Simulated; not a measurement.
**Ti2Cd: single points about a listed cell**

Each case is one self-consistent run.

Program: an electronic-structure code. Level of theory: DFT PBE, scalar-relativistic, plane waves, PAW. These are calculated values, not measurements.

1 further run of the same task is left out (set aside as unsound or not needed).

## 1. Starting point

Symmetry: I4/mmm, No. 139, tetragonal system. Conventional cell: a = 2.865 Å, b = 2.865 Å, c = 13.420 Å, α = 90.00°, β = 90.00°, γ = 90.00°. Ti (site symmetry 4mm) has 8 Ti at 2.84 to 2.87 Å and 4 Cd at 3.11 Å as nearest neighbours. Cd (site symmetry 4/mmm) has 4 Cd at 2.87 Å and 8 Ti at 3.11 Å as nearest neighbours.

As a file:

```cif
data_structure
_symmetry_space_group_name_H-M 'P 1'
_symmetry_Int_Tables_number 1
_cell_length_a 7.0092
_cell_length_b 7.0092
_cell_length_c 7.0092
_cell_angle_alpha 156.414
_cell_angle_beta 156.414
_cell_angle_gamma 33.600
_cell_volume 55.08
loop_
_atom_site_label
_atom_site_type_symbol
_atom_site_fract_x
_atom_site_fract_y
_atom_site_fract_z
_atom_site_occupancy
Ti1 Ti 0.32400 0.32400 0.00000 1
Ti2 Ti 0.67600 0.67600 0.00000 1
Cd1 Cd 0.00000 0.00000 0.00000 1
```

The structure comes from the Crystallography Open Database.

## 2. A change within the space group

The change: strain xx, yy, zz, yz, xz, xy = +1.9, +1.9, +0.4, +0.0, +0.0, +0.0 %; atoms moved by 0.03 Å root mean square, at most 0.04 Å.

input.yaml reads:

```yaml
crystal:
  lattice:
    - [-1.459760475, 1.459760475, 6.7370413]
    - [1.459760475, -1.459760475, 6.7370413]
    - [1.459760475, 1.459760475, -6.7370413]
  atoms:
    - { symbol: Ti, position: [0.3267378797, 0.3267378797, 0.0] }
    - { symbol: Ti, position: [0.6732621203, 0.6732621203, 0.0] }
    - { symbol: Cd, position: [0.0, 0.0, 0.0] }
basis:
  ecutwfc: 420
kpoints:
  mp_grid: { grid: [20, 20, 20] }
hamiltonian:
  xc: pbe
scf:
  occupations: { method: gaussian, width: 0.1 }
output:
  forces: true
  stress: true
  eigenvalues: true
```

Standard output, shortened:

```text
Warning: RAYON_NUM_THREADS=1 ignored (pool sized by the plan → 1); use --threads N
[...]
Pseudopotentials: kind: paw
Pseudopotential: Ti, paw, valence charge 12, recommended cutoff 420 eV (normal), Ti.paw
Pseudopotential: Cd, paw, valence charge 20, recommended cutoff 420 eV (normal), Cd.paw
Functional definition: PBE
[...]
Crystal: 3 atoms, lattice volume = 57.424 Å³
Basis set: ecut = 420 eV, 1115 PW (Γ), FFT grids on a1+a3, a2+a3, a3, exchange–correlation on 40×40×96 points (8 copies of the dense FFT grid, shifted against one another)
Bands: 27, of which v1, the nominal top of the filled ones, is band 22 counted from 1 (21 counted from 0)
Symmetry: 16 space group operations
Space group: I4/mmm (ITA 139), of the structure as read, at distance tolerance 3.9e-5 Å
k-points: 641 of 8000
[...]
SCF iter   1: F=—  HF=-13253.957739 eV  |F-HF|=—  |Δ(HF+E_count)|=         —  Δρ=4.06e-3  dr2=1.29e-2  ethr=1.77e-3  ⟨swp⟩=3.7  Hψ=57360  notcnv=0
[...]
SCF iter   6: F=-13253.957836 eV  HF=-13253.957836 eV  |F-HF|=3.19e-8  |Δ(HF+E_count)|=   9.56e-8  Δρ=8.73e-6  dr2=6.70e-8  ethr=2.27e-10  ⟨swp⟩=3.7  Hψ=59480  notcnv=0
[...]
SCF converged after 6 iterations
Free energy (F): -13253.957836 eV
[...]
E sigma→0 (E₀):  -13253.951138 eV
Entropy (-TS):   -0.013395 eV (-4.465 meV/atom)
Fermi energy:    13.394365 eV
[...]
--- Forces (eV/Å), atoms counted from 1 ---
  atom   1  Ti     0.00000000    -0.00000000    -0.65213337
  atom   2  Ti     0.00000000    -0.00000000     0.65213337
  atom   3  Cd     0.00000000     0.00000000    -0.00000000
[...]
--- Stress (GPa, compression-positive) ---
       -4.162487       0.000000      -0.000000
        0.000000      -4.162487      -0.000000
        0.000000       0.000000      -4.177069
  P = ⅓ Tr σ = -4.1673 GPa (-41.673 kbar)
--- Band table (eV; the first three rows and the last of 641) ---
  k-point 0: bands = ["-89.2415", "-50.2749", "-50.2749", "-50.2422", "-43.5378", "-43.4640", "-19.8802", "-19.6319", "-19.6319", "-19.5889", "-19.5239", "-19.5239", "3.9436", "4.3305", "5.1851", "5.1851", "5.4392", "5.9820", "9.9128", "10.2781", "12.1477", "12.9640", "13.3769", [...]
[...]
```

Run time: 65 s. Hardware: 1 thread of an Arm CPU, shared host; peak memory 0.95 GiB.

## 3. A distortion of lower symmetry

Against the listed cell: strain xx, yy, zz, yz, xz, xy = -7.2, -0.6, -1.8, +0.0, +0.0, +0.0 %; atoms moved by 0.25 Å root mean square, at most 0.30 Å.

input.yaml reads:

```yaml
crystal:
  lattice:
    - [-1.32961785, 1.423905, 6.5917027]
    - [1.32961785, -1.423905, 6.5917027]
    - [1.32961785, 1.423905, -6.5917027]
  atoms:
    - { symbol: Ti, position: [0.3293723006, 0.3459742618, -0.0166019612] }
    - { symbol: Ti, position: [0.637423777, 0.6540257382, -0.0166019612] }
    - { symbol: Cd, position: [0.0332039223, 0.0, 0.0332039223] }
basis:
  ecutwfc: 420
kpoints:
  mp_grid: { grid: [18, 18, 18] }
hamiltonian:
  xc: pbe
scf:
  occupations: { method: gaussian, width: 0.1 }
output:
  forces: true
  stress: true
  eigenvalues: true
```

Standard output, shortened:

```text
Warning: RAYON_NUM_THREADS=1 ignored (pool sized by the plan → 1); use --threads N
[...]
[... 4 set-up lines as earlier in the session ...]
[...]
Crystal: 3 atoms, lattice volume = 49.919 Å³
Basis set: ecut = 420 eV, 995 PW (Γ), FFT grids on a1+a3, a2+a3, a3, exchange–correlation on 40×36×96 points (8 copies of the dense FFT grid, shifted against one another)
Bands: 27, of which v1, the nominal top of the filled ones, is band 22 counted from 1 (21 counted from 0)
Symmetry: 4 space group operations
Space group: Imm2 (ITA 44), of the structure as read, at distance tolerance 3.7e-5 Å
k-points: 865 of 5832 (time reversal used)
[...]
SCF iter   1: F=—  HF=-13252.929010 eV  |F-HF|=—  |Δ(HF+E_count)|=         —  Δρ=4.19e-3  dr2=1.09e-2  ethr=1.77e-3  ⟨swp⟩=3.8  Hψ=77916  notcnv=0
[...]
SCF iter   6: F=-13252.927624 eV  HF=-13252.927624 eV  |F-HF|=3.06e-8  |Δ(HF+E_count)|=   1.47e-7  Δρ=9.86e-6  dr2=6.80e-8  ethr=2.27e-10  ⟨swp⟩=3.9  Hψ=82477  notcnv=0
[...]
SCF converged after 6 iterations
Free energy (F): -13252.927624 eV
[...]
E sigma→0 (E₀):  -13252.917617 eV
Entropy (-TS):   -0.020016 eV (-6.672 meV/atom)
Fermi energy:    15.799193 eV
[...]
--- Forces (eV/Å), atoms counted from 1 ---
  atom   1  Ti     0.00000000     0.40318175    -2.30560889
  atom   2  Ti     0.00000000     0.40318175     2.30560889
  atom   3  Cd     0.00000000    -0.80638906    -0.00000000
[...]
--- Stress (GPa, compression-positive) ---
       16.448804       0.000000      -0.000000
        0.000000      15.086545       0.000000
       -0.000000       0.000000      13.437557
  P = ⅓ Tr σ = 14.9910 GPa (149.910 kbar)
--- Band table (eV; the first three rows and the last of 865) ---
[... band rows left out ...]
[...]
```

Wall time 2.2 min (1 thread of an Arm CPU, shared host); peak memory 1.1 GiB.

## 4. All points side by side

```
step                             case  energy (meV/atom)  pressure (GPa)  largest force (eV/Å)  gap on the mesh (eV)
   2  a change within the space group               +0.0            -4.2                  0.65                  0.00
   3   a distortion of lower symmetry            +344.5*            15.0                  2.34                  0.00
```

Energies are counted from step 2, with the smearing taken to zero; a star marks another k mesh, which can shift energies by itself, so starred rows don't rank against the others. A gap of 0.00 means none on the mesh at this level.

In words: Among the distorted cells of the listed formula and level the largest force, 2.34 eV/Å, comes in step 3, shared by 2 atoms. The distorted cells of the listed formula and level show no gap on the mesh.
